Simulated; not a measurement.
# Cs2RbInF6: a trial structure relaxed, part 2 of 3

Where does Cs2RbInF6 go from the start given, structure listed in a database for this formula (Fm-3m, No. 225)?

DFT r2SCAN, scalar-relativistic, plane waves, PAW. Earlier steps stand in the parts before.

## (3) Full relaxation

Input file input.yaml:

```yaml
crystal:
  lattice:
    - [0.0, 4.819259, 4.819259]
    - [4.819259, 0.0, 4.819259]
    - [4.819259, 4.819259, 0.0]
  atoms:
    - { symbol: Cs, position: [0.75, 0.75, 0.75] }
    - { symbol: Cs, position: [0.25, 0.25, 0.25] }
    - { symbol: Rb, position: [0.5, 0.5, 0.5] }
    - { symbol: In, position: [0.0, 0.0, 0.0] }
    - { symbol: F, position: [0.780571, 0.219429, 0.219429] }
    - { symbol: F, position: [0.219429, 0.219429, 0.780571] }
    - { symbol: F, position: [0.219429, 0.780571, 0.780571] }
    - { symbol: F, position: [0.219429, 0.780571, 0.219429] }
    - { symbol: F, position: [0.780571, 0.219429, 0.780571] }
    - { symbol: F, position: [0.780571, 0.780571, 0.219429] }
basis:
  ecutwfc: 500
kpoints:
  mp_grid: { grid: [4, 4, 4] }
hamiltonian:
  xc: r2scan
scf:
  occupations: { method: gaussian, width: 0.02 }
output:
  forces: true
  stress: true
  eigenvalues: true
relax:
  adjacent_minimum: "off"
  f_tol: 0.01
  max_steps: 80
  cell: { stress_tol: 0.05 }
```

On the command line:

```
$ dft run input.yaml --threads 1 --pin off --max-ram 2560MiB --backend cpu --events-out ev --progress --plain --runs-dir out
```

The program printed:

```text
Warning: RAYON_NUM_THREADS=1 ignored (pool sized by the plan → 1); use --threads N
Engine: dft, aarch64-unknown-linux-gnu
Pseudopotentials: kind: paw
Pseudopotential: Cs, paw, valence charge 9, recommended cutoff 500 eV (meta_gga), Cs.paw
Pseudopotential: Rb, paw, valence charge 9, recommended cutoff 500 eV (meta_gga), Rb.paw
Pseudopotential: In, paw, valence charge 13, recommended cutoff 500 eV (meta_gga), In.paw
Pseudopotential: F, paw, valence charge 7, recommended cutoff 500 eV (meta_gga), F.paw
Functional definition: r2SCAN
  parameter k0 = 0.174
  parameter k1 = 0.065
  parameter a1 = 4.9479
  exchange = r2scan_x(k0 = k0, k1 = k1, a1 = a1)
  correlation = r2scan_c
Crystal: 10 atoms, lattice volume = 223.857 Å³
Basis set: ecut = 500 eV, 5769 PW (Γ), exchange–correlation on 200×200×200 points (64 copies of the dense FFT grid, shifted against one another)
Bands: 51, of which v1, the nominal top of the filled ones, is band 41 counted from 1 (40 counted from 0)
Symmetry: 48 space group operations
Space group: Fm-3m (ITA 225), of the structure as read, at distance tolerance 6.1e-5 Å
k-points: 8 of 64
Non-local potential: Cs, projectors of the file, l = 0: 3, l = 1: 2, l = 2: 2, l = 3: 2
Non-local potential: Rb, projectors of the file, l = 0: 3, l = 1: 2, l = 2: 2
Non-local potential: In, projectors of the file, l = 0: 2, l = 1: 2, l = 2: 2, l = 3: 2
Non-local potential: F, projectors of the file, l = 0: 2, l = 1: 2, l = 2: 1
PAW form: soft (Blöchl's): semilocal exchange-correlation on the pseudo side does not see the compensation charge
PAW frozen core: Cs, regenerated for the run's functional (the file was generated under x = pbe(κ = 0.804, μ = 0.2195149727645171), c = pbe(β = 0.06672455060314922))
PAW frozen core: Rb, regenerated for the run's functional (the file was generated under x = pbe(κ = 0.804, μ = 0.2195149727645171), c = pbe(β = 0.06672455060314922))
PAW frozen core: In, regenerated for the run's functional (the file was generated under x = pbe(κ = 0.804, μ = 0.2195149727645171), c = pbe(β = 0.06672455060314922))
PAW frozen core: F, regenerated for the run's functional (the file was generated under x = pbe(κ = 0.804, μ = 0.2195149727645171), c = pbe(β = 0.06672455060314922))
PAW one-centre angular grid: Cs, 302 points (default); XC on 160 Gauss nodes
PAW one-centre angular grid: Rb, 302 points (default); XC on 160 Gauss nodes
PAW one-centre angular grid: In, 590 points (default); XC on 289 of its mesh's 2783 points in the sphere
PAW one-centre angular grid: F, 302 points (default); XC on 160 Gauss nodes
Initial density: superposition of atomic densities (neutral atoms: chi_scale 0, normalization atom), corrected by the library's trained network
Initial wavefunctions: pseudopotential atomic-orbital guess
Functional: x = r2scan, c = r2scan; τ floored in thin density (d = 2e-4 eV/Å³)
SCF iter   1: F=—  HF=-25132.519132 eV  |F-HF|=—  |Δ(HF+E_count)|=         —  Δρ=7.97e-3  dr2=1.29e-1  dr2_τ=1.72e-1  ethr=1.77e-3  ⟨swp⟩=7.9  Hψ=1941  notcnv=0  defer=3
preconditioner: auto → Resta (q_TF=auto, 2.308 Å⁻¹)  ε∞=2.8  [insulator: Δε(μ)=6.323 eV  Ē_g=16.949 eV  σ=0.020 eV  W_gap=1.00  n_scr=58 (ndim 8)  ℏωp=22.5 eV  f_vac=0.106  D(μ)=0.00/eV (n_scr^D=0)  ε∞_Penn≈2.8]
SCF iter   2: F=—  HF=-25132.664831 eV  |F-HF|=—  |Δ(HF+E_count)|=   1.46e-1  Δρ=3.68e-3  dr2=1.41e-2  dr2_τ=2.69e-3  ethr=1.57e-4  ⟨swp⟩=3.1  Hψ=880  notcnv=0  defer=32
SCF iter   3: F=—  HF=-25132.662774 eV  |F-HF|=—  |Δ(HF+E_count)|=   2.06e-3  Δρ=1.29e-3  dr2=2.91e-3  dr2_τ=3.17e-4  ethr=1.72e-5  ⟨swp⟩=2.1  Hψ=613  notcnv=0  defer=32
SCF iter   4: F=—  HF=-25132.662025 eV  |F-HF|=—  |Δ(HF+E_count)|=   7.49e-4  Δρ=2.74e-4  dr2=8.71e-5  dr2_τ=1.44e-5  ethr=3.55e-6  ⟨swp⟩=2.2  Hψ=638  notcnv=0  defer=32
SCF iter   5: F=—  HF=-25132.661957 eV  |F-HF|=—  |Δ(HF+E_count)|=   6.82e-5  Δρ=4.26e-5  dr2=4.80e-6  dr2_τ=4.32e-7  ethr=1.06e-7  ⟨swp⟩=2.0  Hψ=701  notcnv=0  defer=32
SCF iter   6: F=—  HF=-25132.661959 eV  |F-HF|=—  |Δ(HF+E_count)|=   1.86e-6  Δρ=8.52e-6  dr2=1.58e-7  dr2_τ=1.41e-8  ethr=5.86e-9  ⟨swp⟩=2.1  Hψ=591  notcnv=0  defer=32
SCF iter   7: F=-25132.661959 eV  HF=-25132.661959 eV  |F-HF|=5.64e-10  |Δ(HF+E_count)|=   2.22e-7  Δρ=2.19e-6  dr2=1.11e-8  dr2_τ=9.49e-10  ethr=1.22e-10  ⟨swp⟩=12.1  Hψ=2019  notcnv=0
SCF 1 converged in 7 iterations: F = -25132.661959 eV  dr2 = 1.11e-8
relax step   1: F+E_penalty+E_count = -25132.66195876 eV  Δ(F+E_penalty+E_count) = +0.000e0 eV  max|allowed force component| = 3.633e-1 eV/Å  Δτ_max = 0.0000 Å  P = -2.363 GPa  Ω = 223.857 Å³  (7 SCF iters, dr2 threshold 1.00e-7 eV, accepted)
Crystal: 10 atoms, lattice volume = 210.997 Å³
Basis set: ecut = 500 eV, 5329 PW (Γ), exchange–correlation on 200×200×200 points (64 copies of the dense FFT grid, shifted against one another)
Initial density: handed on by an earlier stage of this run
Initial wavefunctions: those handed on with the density
iter 1 solved again at ethr=4.78e-5 eV; its pass at ethr=3.10e-3 eV (dr2=3.92e-2 eV) is discarded
SCF iter   1: F=—  HF=-25132.710682 eV  |F-HF|=—  |Δ(HF+E_count)|=         —  Δρ=3.88e-3  dr2=3.91e-2  dr2_τ=1.72e-1  ethr=4.78e-5  ⟨swp⟩=3.1  Hψ=2084  notcnv=0
preconditioner: auto → Resta (q_TF=auto, 2.331 Å⁻¹)  ε∞=2.8  [insulator: Δε(μ)=6.325 eV  Ē_g=17.038 eV  σ=0.020 eV  W_gap=1.00  n_scr=58 (ndim 8)  ℏωp=23.1 eV  f_vac=0.083  D(μ)=0.00/eV (n_scr^D=0)  ε∞_Penn≈2.8]
SCF iter   2: F=—  HF=-25132.758942 eV  |F-HF|=—  |Δ(HF+E_count)|=   4.83e-2  Δρ=1.96e-3  dr2=7.27e-3  dr2_τ=6.54e-4  ethr=4.77e-5  ⟨swp⟩=4.0  Hψ=946  notcnv=0
SCF iter   3: F=—  HF=-25132.757351 eV  |F-HF|=—  |Δ(HF+E_count)|=   1.59e-3  Δρ=8.11e-4  dr2=1.98e-3  dr2_τ=8.99e-5  ethr=8.86e-6  ⟨swp⟩=3.5  Hψ=808  notcnv=0
SCF iter   4: F=—  HF=-25132.756875 eV  |F-HF|=—  |Δ(HF+E_count)|=   4.76e-4  Δρ=2.39e-4  dr2=8.49e-5  dr2_τ=7.48e-6  ethr=2.41e-6  ⟨swp⟩=2.4  Hψ=709  notcnv=0  defer=10
SCF iter   5: F=—  HF=-25132.756816 eV  |F-HF|=—  |Δ(HF+E_count)|=   5.92e-5  Δρ=6.84e-5  dr2=5.79e-6  dr2_τ=7.08e-7  ethr=1.04e-7  ⟨swp⟩=2.6  Hψ=698  notcnv=0  defer=10
SCF iter   6: F=-25132.756821 eV  HF=-25132.756821 eV  |F-HF|=4.85e-9  |Δ(HF+E_count)|=   5.23e-6  Δρ=1.01e-5  dr2=2.08e-7  dr2_τ=1.29e-8  ethr=1.22e-9  ⟨swp⟩=9.6  Hψ=2185  notcnv=0
SCF 2 converged in 6 iterations: F = -25132.756821 eV  dr2 = 2.08e-7
relax step   2: F+E_penalty+E_count = -25132.75682077 eV  Δ(F+E_penalty+E_count) = -9.486e-2 eV  max|allowed force component| = 9.640e-2 eV/Å  Δτ_max = 0.0092 Å  P = -0.057 GPa  Ω = 210.997 Å³  energy of the carried Pulay correction = +4.946e-3 eV  (6 SCF iters, dr2 threshold 1.00e-6 eV, accepted)
Crystal: 10 atoms, lattice volume = 212.254 Å³
iter 1 solved again at ethr=3.36e-6 eV; its pass at ethr=3.10e-3 eV (dr2=2.75e-3 eV) is discarded
SCF iter   1: F=—  HF=-25132.742810 eV  |F-HF|=—  |Δ(HF+E_count)|=         —  Δρ=1.81e-3  dr2=2.82e-3  dr2_τ=4.56e-2  ethr=3.36e-6  ⟨swp⟩=3.0  Hψ=1663  notcnv=0
preconditioner: auto → Resta (q_TF=auto, 2.328 Å⁻¹)  ε∞=2.9  [insulator: Δε(μ)=6.366 eV  Ē_g=16.950 eV  σ=0.020 eV  W_gap=1.00  n_scr=58 (ndim 8)  ℏωp=23.1 eV  f_vac=0.093  D(μ)=0.00/eV (n_scr^D=0)  ε∞_Penn≈2.9]
SCF iter   2: F=—  HF=-25132.757589 eV  |F-HF|=—  |Δ(HF+E_count)|=   1.48e-2  Δρ=7.73e-4  dr2=2.57e-4  dr2_τ=1.06e-4  ethr=3.36e-6  ⟨swp⟩=2.9  Hψ=851  notcnv=0
SCF iter   3: F=—  HF=-25132.757533 eV  |F-HF|=—  |Δ(HF+E_count)|=   5.66e-5  Δρ=3.80e-4  dr2=5.52e-5  dr2_τ=2.15e-5  ethr=3.13e-7  ⟨swp⟩=2.8  Hψ=727  notcnv=0
SCF iter   4: F=—  HF=-25132.757550 eV  |F-HF|=—  |Δ(HF+E_count)|=   1.75e-5  Δρ=4.29e-5  dr2=2.16e-6  dr2_τ=3.16e-7  ethr=6.73e-8  ⟨swp⟩=2.4  Hψ=622  notcnv=0
SCF iter   5: F=-25132.757551 eV  HF=-25132.757551 eV  |F-HF|=5.54e-8  |Δ(HF+E_count)|=   4.16e-7  Δρ=1.02e-5  dr2=1.48e-7  dr2_τ=1.91e-8  ethr=7.08e-10  ⟨swp⟩=6.2  Hψ=1848  notcnv=0
SCF 3 converged in 5 iterations: F = -25132.757551 eV  dr2 = 1.48e-7
relax step   3: F+E_penalty+E_count = -25132.75755056 eV  Δ(F+E_penalty+E_count) = -7.298e-4 eV  max|allowed force component| = 5.565e-2 eV/Å  Δτ_max = 0.0112 Å  P = +0.030 GPa  Ω = 212.254 Å³  energy of the carried Pulay correction = +4.440e-3 eV  (5 SCF iters, dr2 threshold 5.81e-7 eV, accepted)
Crystal: 10 atoms, lattice volume = 211.783 Å³
iter 1 solved again at ethr=4.26e-7 eV; its pass at ethr=3.10e-3 eV (dr2=3.50e-4 eV) is discarded
SCF iter   1: F=—  HF=-25132.757374 eV  |F-HF|=—  |Δ(HF+E_count)|=         —  Δρ=6.55e-4  dr2=3.61e-4  dr2_τ=6.18e-3  ethr=4.26e-7  ⟨swp⟩=3.0  Hψ=1547  notcnv=0
preconditioner: auto → Resta (q_TF=auto, 2.329 Å⁻¹)  ε∞=2.9  [insulator: Δε(μ)=6.351 eV  Ē_g=16.969 eV  σ=0.020 eV  W_gap=1.00  n_scr=58 (ndim 8)  ℏωp=23.1 eV  f_vac=0.091  D(μ)=0.00/eV (n_scr^D=0)  ε∞_Penn≈2.9]
SCF iter   2: F=—  HF=-25132.758460 eV  |F-HF|=—  |Δ(HF+E_count)|=   1.09e-3  Δρ=2.75e-4  dr2=2.95e-5  dr2_τ=1.42e-5  ethr=4.26e-7  ⟨swp⟩=2.0  Hψ=816  notcnv=0
SCF iter   3: F=—  HF=-25132.758369 eV  |F-HF|=—  |Δ(HF+E_count)|=   9.11e-5  Δρ=1.26e-4  dr2=5.97e-6  dr2_τ=2.39e-6  ethr=3.59e-8  ⟨swp⟩=2.8  Hψ=738  notcnv=0
SCF iter   4: F=—  HF=-25132.758371 eV  |F-HF|=—  |Δ(HF+E_count)|=   2.06e-6  Δρ=1.49e-5  dr2=2.71e-7  dr2_τ=3.53e-8  ethr=7.28e-9  ⟨swp⟩=2.0  Hψ=545  notcnv=0
SCF iter   5: F=-25132.758371 eV  HF=-25132.758371 eV  |F-HF|=6.61e-9  |Δ(HF+E_count)|=   3.34e-8  Δρ=3.84e-6  dr2=1.76e-8  dr2_τ=3.02e-9  ethr=2.36e-10  ⟨swp⟩=5.8  Hψ=1739  notcnv=0
SCF 4 converged in 5 iterations: F = -25132.758371 eV  dr2 = 1.76e-8
relax step   4: F+E_penalty+E_count = -25132.75837140 eV  Δ(F+E_penalty+E_count) = -8.208e-4 eV  max|allowed force component| = 2.669e-4 eV/Å  Δτ_max = 0.0041 Å  P = -0.002 GPa  Ω = 211.783 Å³  energy of the carried Pulay correction = +4.629e-3 eV  (5 SCF iters, dr2 threshold 1.94e-7 eV, accepted)
Initial wavefunctions: pseudopotential atomic-orbital guess (no wavefunctions were taken with the density)
iter 1 solved again at ethr=6.27e-8 eV; its pass at ethr=3.10e-3 eV (dr2=5.14e-5 eV) is discarded
SCF iter   1: F=—  HF=-25132.752919 eV  |F-HF|=—  |Δ(HF+E_count)|=         —  Δρ=1.86e-4  dr2=7.24e-6  dr2_τ=2.69e-5  ethr=6.27e-8  ⟨swp⟩=4.0  Hψ=3214  notcnv=0
preconditioner: auto → Resta (q_TF=auto, 2.329 Å⁻¹)  ε∞=2.9  [insulator: Δε(μ)=6.356 eV  Ē_g=16.966 eV  σ=0.020 eV  W_gap=1.00  n_scr=58 (ndim 8)  ℏωp=23.1 eV  f_vac=0.091  D(μ)=0.00/eV (n_scr^D=0)  ε∞_Penn≈2.9]
SCF iter   2: F=—  HF=-25132.752799 eV  |F-HF|=—  |Δ(HF+E_count)|=   1.21e-4  Δρ=9.34e-5  dr2=2.15e-6  dr2_τ=3.63e-6  ethr=8.83e-9  ⟨swp⟩=2.0  Hψ=728  notcnv=0
SCF iter   3: F=—  HF=-25132.752803 eV  |F-HF|=—  |Δ(HF+E_count)|=   4.74e-6  Δρ=2.56e-5  dr2=4.63e-7  dr2_τ=1.67e-7  ethr=2.63e-9  ⟨swp⟩=2.0  Hψ=723  notcnv=0
SCF iter   4: F=—  HF=-25132.752803 eV  |F-HF|=—  |Δ(HF+E_count)|=   1.24e-8  Δρ=2.13e-6  dr2=5.54e-9  dr2_τ=1.18e-9  ethr=5.65e-10  ⟨swp⟩=2.2  Hψ=720  notcnv=0
SCF iter   5: F=—  HF=-25132.752803 eV  |F-HF|=—  |Δ(HF+E_count)|=   3.83e-9  Δρ=4.24e-7  dr2=2.18e-10  dr2_τ=7.43e-11  ethr=6.75e-12  ⟨swp⟩=2.0  Hψ=731  notcnv=0
SCF iter   6: F=-25132.752803 eV  HF=-25132.752803 eV  |F-HF|=1.82e-11  |Δ(HF+E_count)|=  1.06e-10  Δρ=7.87e-8  dr2=1.20e-11  dr2_τ=1.27e-12  ethr=1.00e-12  ⟨swp⟩=5.0  Hψ=1534  notcnv=0
SCF 5 converged in 6 iterations: F = -25132.752803 eV  dr2 = 1.20e-11
relax step   5: F+E_penalty+E_count = -25132.75280326 eV  Δ(F+E_penalty+E_count) = +5.568e-3 eV  max|allowed force component| = 5.073e-5 eV/Å  Δτ_max = 0.0000 Å  P = +0.018 GPa  Ω = 211.783 Å³  stress off target by 1.83e-2 GPa  SCF on the basis re-selected at this cell (its energy is not comparable with the rows above)  (6 SCF iters)
basis re-selected at this cell: Δ(F+E_penalty+E_count) = +5.568e-3 eV, ΔP = +0.020 GPa vs the last step (what re-selecting the basis moved, of the pressure what is left beyond the Pulay correction that the steps carried, after the strain that the cell walked since its last selection, with what the two solves' SCF thresholds leave and, on support functions, any second-order correction that the steps lacked; it is no measure of the basis error at this ecutwfc). This SCF's stress stands 1.83e-2 GPa from its target on what of the cell is left free (relax.cell.stress_tol is 5.00e-2 GPa) and its largest allowed force component is 5.07e-5 eV/Å (relax.f_tol is 1.00e-2 eV/Å): within both
SCF converged after 6 iterations
Free energy (F): -25132.752803 eV
Harris-Foulkes:  -25132.752803 eV  (|F-HF|=1.82e-11)
Internal energy: -25132.752803 eV  (E = F + TS)
E sigma→0 (E₀):  -25132.752803 eV
Fermi energy:    4.757609 eV
--- Per-component energies (eV) ---
  E_band       = -473.094065
  E_kinetic    = 1975.934379
  E_local      = -6898.693505  (includes V_loc(G=0)·N_el)
  E_nonlocal   = 1041.373089
  E_hartree    = 2689.649229
  E_xc         = -1127.830928
  E_vxc        = -1233.570372  (∫ρ·V_xc dr)
  E_paw        = -18232.135324  (= ΣΔE_a)
  E_vpaw       = -818.420165  (= ΣTr[D̂ρ^β])
  E_aug_tail   = 0.005968  (compensation charges beyond the density's cutoff)
  E_vtau       = 80.977928  (kinetic-family band-sum trace: ∫τ·v_τ [+ j·A + Jᵃ·Aᵃ] dr)
  E_ewald      = -4581.785740
  E_core_change = 0.730028  (= ΣΔE_core)
  E_smearing   = -0.000000  (= −TS)
  E_closure    = 0.000000  (closes the sum)
  Σ components = -25132.752803   (vs F -25132.752803, Δ=0.00e0)
--- Forces (eV/Å), atoms counted from 1 ---
  atom   1  Cs    -0.00000000    -0.00000000    -0.00000000
  atom   2  Cs    -0.00000000    -0.00000000     0.00000000
  atom   3  Rb    -0.00000000     0.00000000     0.00000000
  atom   4  In     0.00000000    -0.00000000     0.00000000
  atom   5  F      0.00005073     0.00000000    -0.00000000
  atom   6  F     -0.00000000    -0.00000000     0.00005073
  atom   7  F     -0.00005073     0.00000000     0.00000000
  atom   8  F     -0.00000000     0.00005073    -0.00000000
  atom   9  F      0.00000000    -0.00005073     0.00000000
  atom  10  F      0.00000000     0.00000000    -0.00005073
  max |Σ_I F_I| component: 1.76e-18 eV/Å
--- Stress (GPa, compression-positive) ---
        0.018261      -0.000000      -0.000000
       -0.000000       0.018261      -0.000000
       -0.000000      -0.000000       0.018261
  P = ⅓ Tr σ = 0.0183 GPa (0.183 kbar)
--- Band table (eV; the first three rows and the last of 8) ---
  k-point 0: bands = ["-21.3228", "-19.2384", "-19.0519", "-19.0519", "-19.0130", "-19.0130", "-19.0130", "-16.7091", "-16.7034", "-8.9668", "-8.9668", "-8.9668", "-8.8976", "-8.8976", "-5.0413", "-5.0413", "-5.0413", "-3.4613", "-3.4613", "-3.4613", "-3.1641", "-3.1641", "-3.1641", "-1.9521", "-0.0076", "-0.0076", "-0.0076", "0.7878", "0.7878", "0.7878", "0.9421", "0.9421", "0.9421", "1.0999", "1.0999", "1.0999", "1.2312", "1.2312", "1.3384", "1.3384", "1.3384", "7.9355", "10.0662", "10.0662", "10.7546", "10.7546", "10.7546", "11.7359", "11.9656", "11.9656", "11.9656"]
  k-point 1: bands = ["-21.3200", "-19.2671", "-19.0586", "-19.0586", "-19.0064", "-19.0064", "-18.9826", "-16.7130", "-16.7095", "-8.9663", "-8.9663", "-8.9652", "-8.9061", "-8.9061", "-5.0636", "-5.0016", "-5.0016", "-3.4017", "-3.4017", "-3.3411", "-3.1859", "-3.1859", "-3.1546", "-1.7754", "-0.2028", "-0.1965", "-0.1965", "0.6514", "0.7475", "0.7475", "0.9078", "0.9078", "0.9247", "0.9699", "1.0477", "1.0477", "1.3084", "1.3119", "1.3119", "1.4342", "1.4342", "8.4833", "10.4416", "10.4416", "10.6097", "11.0348", "11.0348", "11.8317", "11.9319", "11.9319", "12.2648"]
  k-point 2: bands = ["-21.3171", "-19.2907", "-19.0640", "-19.0640", "-19.0012", "-19.0012", "-18.9575", "-16.7168", "-16.7155", "-8.9658", "-8.9658", "-8.9636", "-8.9146", "-8.9146", "-5.0861", "-4.9611", "-4.9611", "-3.3011", "-3.3011", "-3.2482", "-3.2482", "-3.1890", "-3.1593", "-1.5543", "-0.4654", "-0.3563", "-0.3563", "0.5185", "0.7027", "0.7027", "0.7649", "0.8732", "0.8732", "1.0036", "1.0250", "1.0250", "1.2723", "1.2894", "1.2894", "1.5793", "1.5793", "9.2145", "10.4141", "11.2463", "11.2463", "11.3788", "11.3788", "11.5209", "11.5209", "11.7622", "12.2960"]
  k-point 7: bands = ["-21.3170", "-19.2772", "-19.0593", "-19.0295", "-19.0197", "-19.0197", "-18.9729", "-16.7194", "-16.7194", "-8.9648", "-8.9642", "-8.9642", "-8.9090", "-8.8981", "-5.0169", "-5.0169", "-5.0135", "-3.3535", "-3.2780", "-3.2348", "-3.2348", "-3.0926", "-3.0817", "-1.8063", "-0.4148", "-0.1414", "-0.1414", "0.5188", "0.5188", "0.6794", "0.8833", "0.8833", "0.9717", "0.9744", "1.0147", "1.0147", "1.1708", "1.2034", "1.2868", "1.2868", "1.4678", "9.2643", "10.6338", "10.6338", "11.1543", "11.4831", "11.4831", "11.7961", "12.1931", "12.1931", "12.3052"]
--- Relaxed structure (4 steps of the walk, 4 accepted, 1 SCFs on fresh bases) ---
  F+E_penalty+E_count = -25132.75280326 eV   max|allowed force component| = 5.073e-5 eV/Å   (the final SCF, on the basis selected at the relaxed cell)
  cell:  # Å, volume = 211.7825 Å³
    - [-1.0190744065791179e-34, 4.731004751013022, 4.731004751013022]
    - [4.731004751013022, -3.821529024671692e-35, 4.731004751013022]
    - [4.731004751013022, 4.731004751013022, 1.273843008223895e-35]
  atoms:
    - { symbol: Cs, position: [0.75, 0.75, 0.75] }
    - { symbol: Cs, position: [0.25, 0.25, 0.25] }
    - { symbol: Rb, position: [0.5, 0.5, 0.5] }
    - { symbol: In, position: [1.7997823690082458e-20, 1.7997823690081338e-20, -1.7997823690082015e-20] }
    - { symbol: F, position: [0.7803559755612725, 0.21964402443872755, 0.21964402443872755] }
    - { symbol: F, position: [0.21964402443872752, 0.21964402443872752, 0.7803559755612725] }
    - { symbol: F, position: [0.21964402443872744, 0.7803559755612726, 0.7803559755612726] }
    - { symbol: F, position: [0.21964402443872755, 0.7803559755612725, 0.21964402443872755] }
    - { symbol: F, position: [0.7803559755612726, 0.21964402443872744, 0.7803559755612726] }
    - { symbol: F, position: [0.7803559755612726, 0.7803559755612726, 0.21964402443872744] }
```

Wall time 61 s (1 thread of Arm Neoverse V2, shared host); peak memory 1.1 GiB.

Relaxation path:

```
step  E - E(step 1) (eV/cell)  largest force component (eV/Å)  pressure (GPa)  volume (Å³)
   1                   0.0000                          0.3633           -2.36       223.86
   2                  -0.0949                          0.0964           -0.06       211.00
   3                  -0.0956                          0.0557            0.03       212.25
   4                  -0.0964                          0.0003            0.00       211.78
   5                  -0.0908                          0.0001            0.02       211.78
```

Step 1 is the start. Step 5 repeats the geometry before it on a plane-wave basis chosen anew for that cell, so its energy need not be comparable with the rows above.

Lengths and angles in the start's conventional setting:

|  | before | after | change |
| --- | --- | --- | --- |
| a (Å) | 9.639 | 9.462 | -1.8 % |
| b (Å) | 9.639 | 9.462 | -1.8 % |
| c (Å) | 9.639 | 9.462 | -1.8 % |
| volume (Å³/atom) | 22.39 | 21.18 | -5.4 % |
| shortest distance (Å) | 2.115 | 2.078 | -1.7 % |
| space group (0.01 Å) | Fm-3m | Fm-3m | same |

Forces and stress were held to the start's 48 operations: a distortion of lower symmetry was not tested.

[end of part 2 of 3]
